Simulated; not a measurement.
# CH4BBrSi: single points with varied inputs

Aim: run CH4BBrSi under a spread of inputs, and see what each costs and gives.

Computed with an electronic-structure code, Gaussian basis. Level: the settings change from run to run.

## (1) The geometry

The structure was relaxed beforehand with PBE0-D4 in a triple-zeta def2 set.

SMILES `Br[SiH]1BC1`, 8 atoms, charge 0, spin multiplicity 1.

Atoms are counted from 1 here; the program's logs count them from 0.

Bond lengths: Br1–Si2 2.215 Å, Si2–B3 1.887 Å, Si2–C4 2.037 Å, Si2–H5 1.477 Å, B3–C4 1.482 Å, B3–H6 1.185 Å, C4–H7 1.096 Å, C4–H8 1.089 Å. Angles: Br1–Si2–B3 123.5°, Br1–Si2–C4 126.6°, Br1–Si2–H5 107.2°, B3–Si2–C4 44.2°, B3–Si2–H5 129.0°, C4–Si2–H5 102.4°, Si2–B3–C4 73.3°, Si2–B3–H6 138.5°, C4–B3–H6 131.9°, Si2–C4–B3 62.5°, Si2–C4–H7 82.4°, Si2–C4–H8 143.4°, B3–C4–H7 125.0°, B3–C4–H8 123.6°, H7–C4–H8 110.1°.

## (2) B97/ANO-RCC-VTZP

File in.yaml:

```yaml
crystal:
  periodic: [false, false, false]
  atoms:
    - {symbol: Br, position_ang: [-1.946326, 1.950019, -0.817232]}
    - {symbol: Si, position_ang: [-0.026084, 0.878927, -0.551390]}
    - {symbol: B, position_ang: [0.527554, 0.121930, 1.085988]}
    - {symbol: C, position_ang: [0.220263, -1.007397, 0.176567]}
    - {symbol: H, position_ang: [0.614106, 0.791449, -1.879536]}
    - {symbol: H, position_ang: [0.337254, 0.278339, 2.245378]}
    - {symbol: H, position_ang: [0.683732, -1.169201, -0.803001]}
    - {symbol: H, position_ang: [-0.318197, -1.901067, 0.487526]}
basis:
  gaussian: {orbitals: ANO-RCC-VTZP}
hamiltonian: {xc: {name: B97}}
```

Run with:

```bash
dft run in.yaml --threads 2 --pin off --events-out ev --progress --plain --max-ram 4352MiB
```

Standard output:

```text
Functional definition: B97
  name "B97"
  cite "Becke, J. Chem. Phys. 107, 8554 (1997) doi:10.1063/1.475007"
  parameter cx = 0.1943
  parameter cx0 = 0.8094
  parameter cx1 = 0.5073
  parameter cx2 = 0.7481
  parameter css0 = 0.1737
  parameter css1 = 2.3487
  parameter css2 = -2.4868
  parameter cos0 = 0.9454
  parameter cos1 = 0.7471
  parameter cos2 = -4.5961
  exchange = spin_sum(e_x_unif_s*poly(b97_u_x, cx0, cx1, cx2)) + cx*exact_x
  correlation = spin_sum(e_c_pw_same_spin*poly(b97_u_same, css0, css1, css2))
      + integral(e_c_pw_opposite_spin*poly(b97_u_opposite, cos0, cos1, cos2))
1531 factors; their error is unknown
mean field evaluation 1: about -80581.0350 eV, gradient 5.6e1 eV
mean field evaluation 2: about -80562.3127 eV, gradient 9.0e1 eV
mean field evaluation 4: about -80588.9211 eV, gradient 6.8e0 eV
mean field evaluation 8: about -80589.2322 eV, gradient 1.6e-1 eV
mean field evaluation 16: about -80589.2323 eV, gradient 5.2e-5 eV
mean field -80589.23225397 eV, -2961.5996599897 hartree, gradient 5.2e-5 eV, S^2 0.000000; 0 other end points of the search recorded, 0 dependent functions left out
reference -80589.23229026 eV, -2961.5996613233 hartree; 32, 32 occupied and 161, 161 virtual orbitals, 1531 factors
Total energy: -80589.23229026 eV, -2961.5996613233 hartree
Relativity: scalar
```

It took 24 s on 2 threads of Arm Neoverse N1, shared host; peak memory 0.52 GiB.

## (3) B3LYP5/def2-TZVPP

This run has charge -1, multiplicity 2, coordinates scaled by 0.92, density fitting with cc-pVTZ-jkfit.

File in.yaml:

```yaml
crystal:
  periodic: [false, false, false]
  atoms:
    - {symbol: Br, position_ang: [-1.790620, 1.794017, -0.751854]}
    - {symbol: Si, position_ang: [-0.023998, 0.808612, -0.507279]}
    - {symbol: B, position_ang: [0.485349, 0.112176, 0.999109]}
    - {symbol: C, position_ang: [0.202642, -0.926805, 0.162441]}
    - {symbol: H, position_ang: [0.564977, 0.728133, -1.729173]}
    - {symbol: H, position_ang: [0.310274, 0.256072, 2.065748]}
    - {symbol: H, position_ang: [0.629033, -1.075665, -0.738761]}
    - {symbol: H, position_ang: [-0.292741, -1.748982, 0.448524]}
basis:
  gaussian: {orbitals: def2-TZVPP, fitting: {mean_field: cc-pVTZ-jkfit}}
total_charge: -1
magnetization: {spin_polarized: true, initial_magnetization: 1}
hamiltonian: {xc: {name: B3LYP5}}
output: {forces: true}
```

Launched as before.

Standard output:

```text
Functional definition: B3LYP5
  name "B3LYP5"
  cite "Stephens, Devlin, Chabalowski & Frisch, J. Phys. Chem. 98, 11623 (1994) doi:10.1021/j100096a001"
  cite "Becke, Phys. Rev. A 38, 3098 (1988) doi:10.1103/PhysRevA.38.3098"
  cite "Lee, Yang & Parr, Phys. Rev. B 37, 785 (1988) doi:10.1103/PhysRevB.37.785"
  cite "Vosko, Wilk & Nusair, Can. J. Phys. 58, 1200 (1980) doi:10.1139/p80-159"
  parameter a0 = 0.2
  parameter ax = 0.72
  parameter ac = 0.81
  exchange = (1 - a0 - ax)*slater_x + ax*b88_x + a0*exact_x
  correlation = (1 - ac)*vwn5_c + ac*lyp_c
606 factors; integrals over basis functions are off by at most 9.9e-1 eV
mean field evaluation 1: about -79681.8341 eV, gradient 5.0e1 eV
mean field evaluation 2: about -79594.9436 eV, gradient 1.1e2 eV
mean field evaluation 4: about -79694.8623 eV, gradient 5.5e0 eV
mean field evaluation 8: about -79695.0663 eV, gradient 2.3e-1 eV
mean field evaluation 16: about -79695.0678 eV, gradient 5.4e-4 eV
mean field -79695.06776470 eV, -2928.7397210955 hartree, gradient 5.6e-5 eV, S^2 0.753289; 2 other end points of the search recorded, 0 dependent functions left out
the calculation of the forces begins
reference -79695.06801603 eV, -2928.7397303318 hartree; 33, 32 occupied and 175, 176 virtual orbitals, 606 factors
Total energy: -79695.06801603 eV, -2928.7397303318 hartree
Atom 0 at    -1.790620     1.794017    -0.751854 Å, force    -4.911875     2.509014    -1.010935 eV/Å
Atom 1 at    -0.023998     0.808612    -0.507279 Å, force     1.606613     0.355570     0.454511 eV/Å
Atom 2 at     0.485349     0.112176     0.999109 Å, force     4.113343     3.434412     4.467226 eV/Å
Atom 3 at     0.202642    -0.926805     0.162441 Å, force    -1.357628    -2.211031    -2.093803 eV/Å
Atom 4 at     0.564977     0.728133    -1.729173 Å, force     1.276389     0.153429    -2.813363 eV/Å
Atom 5 at     0.310274     0.256072     2.065748 Å, force    -0.491444     0.414168     3.007996 eV/Å
Atom 6 at     0.629033    -1.075665    -0.738761 Å, force     2.202984    -1.508310    -2.877235 eV/Å
Atom 7 at    -0.292741    -1.748982     0.448524 Å, force    -2.438382    -3.147252     0.865602 eV/Å
Dipole moment:    -0.991198     0.471957    -0.818150 e Å
```

It took 19 s on 2 threads of Arm Neoverse N1, shared host; peak memory 0.47 GiB.

Largest force 6.976 eV/Å, ⟨S²⟩ 0.753.

## (4) r2SCAN50/def2-SVP

Options: atoms shaken by 0.03 Å, the search for lower states set to light.

File in.yaml:

```yaml
crystal:
  periodic: [false, false, false]
  atoms:
    - {symbol: Br, position_ang: [-1.968568, 2.015548, -0.775446]}
    - {symbol: Si, position_ang: [0.018205, 0.887187, -0.585309]}
    - {symbol: B, position_ang: [0.502814, 0.118461, 1.076933]}
    - {symbol: C, position_ang: [0.230665, -1.013981, 0.223843]}
    - {symbol: H, position_ang: [0.612281, 0.791087, -1.872093]}
    - {symbol: H, position_ang: [0.338048, 0.290293, 2.223005]}
    - {symbol: H, position_ang: [0.691351, -1.149395, -0.823023]}
    - {symbol: H, position_ang: [-0.339517, -1.930496, 0.497738]}
basis:
  gaussian: {orbitals: def2-SVP}
hamiltonian: {xc: {name: r2SCAN50}}
scf: {lower_state_search: light}
```

Same command.

Standard output:

```text
Functional definition: r2SCAN50
  name "r2SCAN50"
  cite "Bursch, Neugebauer, Ehlert & Grimme, J. Chem. Phys. 156, 134105 (2022) doi:10.1063/5.0086040"
  cite "Furness, Kaplan, Ning, Perdew & Sun, J. Phys. Chem. Lett. 11, 8208 (2020) doi:10.1021/acs.jpclett.0c02405"
  cite "Furness, Kaplan, Ning, Perdew & Sun, J. Phys. Chem. Lett. 11, 9248 (2020) doi:10.1021/acs.jpclett.0c03077"
  parent r2scan
  parameter a = 0.5
  parameter k0 = 0.174
  parameter k1 = 0.065
  parameter a1 = 4.9479
  exchange = (1 - a)*r2scan_x(k0 = k0, k1 = k1, a1 = a1) + a*exact_x
  correlation = r2scan_c
970 factors; integrals over basis functions are off by at most 1.2e-3 eV
mean field evaluation 1: about -79682.9316 eV, gradient 3.5e1 eV
mean field evaluation 2: about -79682.1521 eV, gradient 3.8e1 eV
mean field evaluation 4: about -79686.5139 eV, gradient 1.2e0 eV
mean field evaluation 8: about -79686.6850 eV, gradient 9.3e-2 eV
mean field evaluation 16: about -79686.6851 eV, gradient 1.6e-4 eV
mean field -79686.68505918 eV, -2928.4316623499 hartree, gradient 3.0e-5 eV, S^2 0.000000; 0 other end points of the search recorded, 0 dependent functions left out
reference -79686.68506450 eV, -2928.4316625454 hartree; 32, 32 occupied and 66, 66 virtual orbitals, 970 factors
Total energy: -79686.68506450 eV, -2928.4316625454 hartree
```

It took 6 s on 2 threads of Arm Neoverse N1, shared host.

## (5) r2SCANh/aug-pcseg-2

This run has multiplicity 3, a grid of angular degree 11.

File in.yaml:

```yaml
crystal:
  periodic: [false, false, false]
  atoms:
    - {symbol: Br, position_ang: [-1.946326, 1.950019, -0.817232]}
    - {symbol: Si, position_ang: [-0.026084, 0.878927, -0.551390]}
    - {symbol: B, position_ang: [0.527554, 0.121930, 1.085988]}
    - {symbol: C, position_ang: [0.220263, -1.007397, 0.176567]}
    - {symbol: H, position_ang: [0.614106, 0.791449, -1.879536]}
    - {symbol: H, position_ang: [0.337254, 0.278339, 2.245378]}
    - {symbol: H, position_ang: [0.683732, -1.169201, -0.803001]}
    - {symbol: H, position_ang: [-0.318197, -1.901067, 0.487526]}
basis:
  gaussian: {orbitals: aug-pcseg-2, final_grid: {core_spheres: 5, valence_spheres: 4, degree: 11}}
magnetization: {spin_polarized: true, initial_magnetization: 2}
hamiltonian: {xc: {name: r2SCANh}}
```

Same command.

Standard output:

```text
Functional definition: r2SCANh
  name "r2SCANh"
  cite "Bursch, Neugebauer, Ehlert & Grimme, J. Chem. Phys. 156, 134105 (2022) doi:10.1063/5.0086040"
  cite "Furness, Kaplan, Ning, Perdew & Sun, J. Phys. Chem. Lett. 11, 8208 (2020) doi:10.1021/acs.jpclett.0c02405"
  cite "Furness, Kaplan, Ning, Perdew & Sun, J. Phys. Chem. Lett. 11, 9248 (2020) doi:10.1021/acs.jpclett.0c03077"
  parent r2scan
  parameter a = 0.1
  parameter k0 = 0.174
  parameter k1 = 0.065
  parameter a1 = 4.9479
  exchange = (1 - a)*r2scan_x(k0 = k0, k1 = k1, a1 = a1) + a*exact_x
  correlation = r2scan_c
1409 factors; their error is unknown
mean field evaluation 1: about -79673.9859 eV, gradient 5.9e1 eV
mean field evaluation 2: about -79463.3781 eV, gradient 1.5e2 eV
mean field evaluation 4: about -79697.3190 eV, gradient 1.1e1 eV
mean field evaluation 8: about -79698.2881 eV, gradient 2.2e-1 eV
mean field evaluation 16: about -79698.4186 eV, gradient 1.3e-2 eV
mean field evaluation 32: about -79697.4831 eV, gradient 6.4e0 eV
mean field -79698.41857730 eV, -2928.8628611874 hartree, gradient 2.2e-5 eV, S^2 2.011723; 2 other end points of the search recorded, 0 dependent functions left out
reference -79698.41861284 eV, -2928.8628624935 hartree; 33, 31 occupied and 260, 262 virtual orbitals, 1409 factors
Total energy: -79698.41861284 eV, -2928.8628624935 hartree
```

It took 58 s on 2 threads of Arm Neoverse N1, shared host; peak memory 1.2 GiB.

⟨S²⟩ 2.012.

## (6) MP2/x2c-TZVPPall

in.yaml, as its differences from that of step 5:

```diff
@@ -12,4 +12,5 @@
 basis:
-  gaussian: {orbitals: aug-pcseg-2, final_grid: {core_spheres: 5, valence_spheres: 4, degree: 11}}
-magnetization: {spin_polarized: true, initial_magnetization: 2}
-hamiltonian: {xc: {name: r2SCANh}}
+  gaussian: {orbitals: x2c-TZVPPall}
+hamiltonian: {xc: {name: HF}}
+correlation: {method: mp2}
+output: {forces: true}
```

Launched as before.

Standard output:

```text
Functional definition: HF
  name "HF"
  cite "Fock, Z. Phys. 61, 126 (1930) doi:10.1007/BF01340294"
  parent pbe
  exchange = exact_x
  correlation = 0
1251 factors; integrals over basis functions are off by at most 1.1e-3 eV
mean field evaluation 1: about -80512.3583 eV, gradient 3.1e1 eV
mean field evaluation 2: about -80512.5445 eV, gradient 3.1e1 eV
mean field evaluation 4: about -80515.4383 eV, gradient 3.3e0 eV
mean field evaluation 8: about -80515.4990 eV, gradient 2.4e-1 eV
mean field -80515.49942372 eV, -2958.8900284560 hartree, gradient 1.4e-6 eV, S^2 0.000000; 0 other end points of the search recorded, 0 dependent functions left out
16 core orbitals not correlated: weight in the atoms' cores, before any rotation towards them, 1.000 or more for the frozen orbitals, at most 0.000 for the correlated occupied ones
reference -80515.49942372 eV, -2958.8900284560 hartree; 16, 16 occupied and 176, 176 virtual orbitals, 1251 factors
second order -18.21326379 eV of doubles, -0.00000000 eV of singles
the calculation of the forces begins
mean field evaluation 16: about -80515.2744 eV, gradient 1.2e0 eV
Total energy: -80533.71268751 eV, -2959.5593535550 hartree
Relativity: scalar
Atom 0 at    -1.946326     1.950019    -0.817232 Å, force     0.171848    -0.089392     0.013853 eV/Å
Atom 1 at    -0.026084     0.878927    -0.551390 Å, force    -0.091577     0.205065    -0.269479 eV/Å
Atom 2 at     0.527554     0.121930     1.085988 Å, force     0.084752     0.192055     0.235508 eV/Å
Atom 3 at     0.220263    -1.007397     0.176567 Å, force    -0.051807    -0.463610    -0.074422 eV/Å
Atom 4 at     0.614106     0.791449    -1.879536 Å, force    -0.086494     0.003238     0.190658 eV/Å
Atom 5 at     0.337254     0.278339     2.245378 Å, force    -0.021686    -0.033933    -0.137357 eV/Å
Atom 6 at     0.683732    -1.169201    -0.803001 Å, force    -0.075855     0.097510     0.056596 eV/Å
Atom 7 at    -0.318197    -1.901067     0.487526 Å, force     0.070819     0.089067    -0.015357 eV/Å
Dipole moment:     0.120768    -0.174356    -0.167267 e Å
```

Run time: 21 s. Hardware: 2 threads of Arm Neoverse N1, shared host; peak memory 0.59 GiB.

Largest force 0.472 eV/Å, dipole 1.30 D.

(Continued in part 2 of 2.)
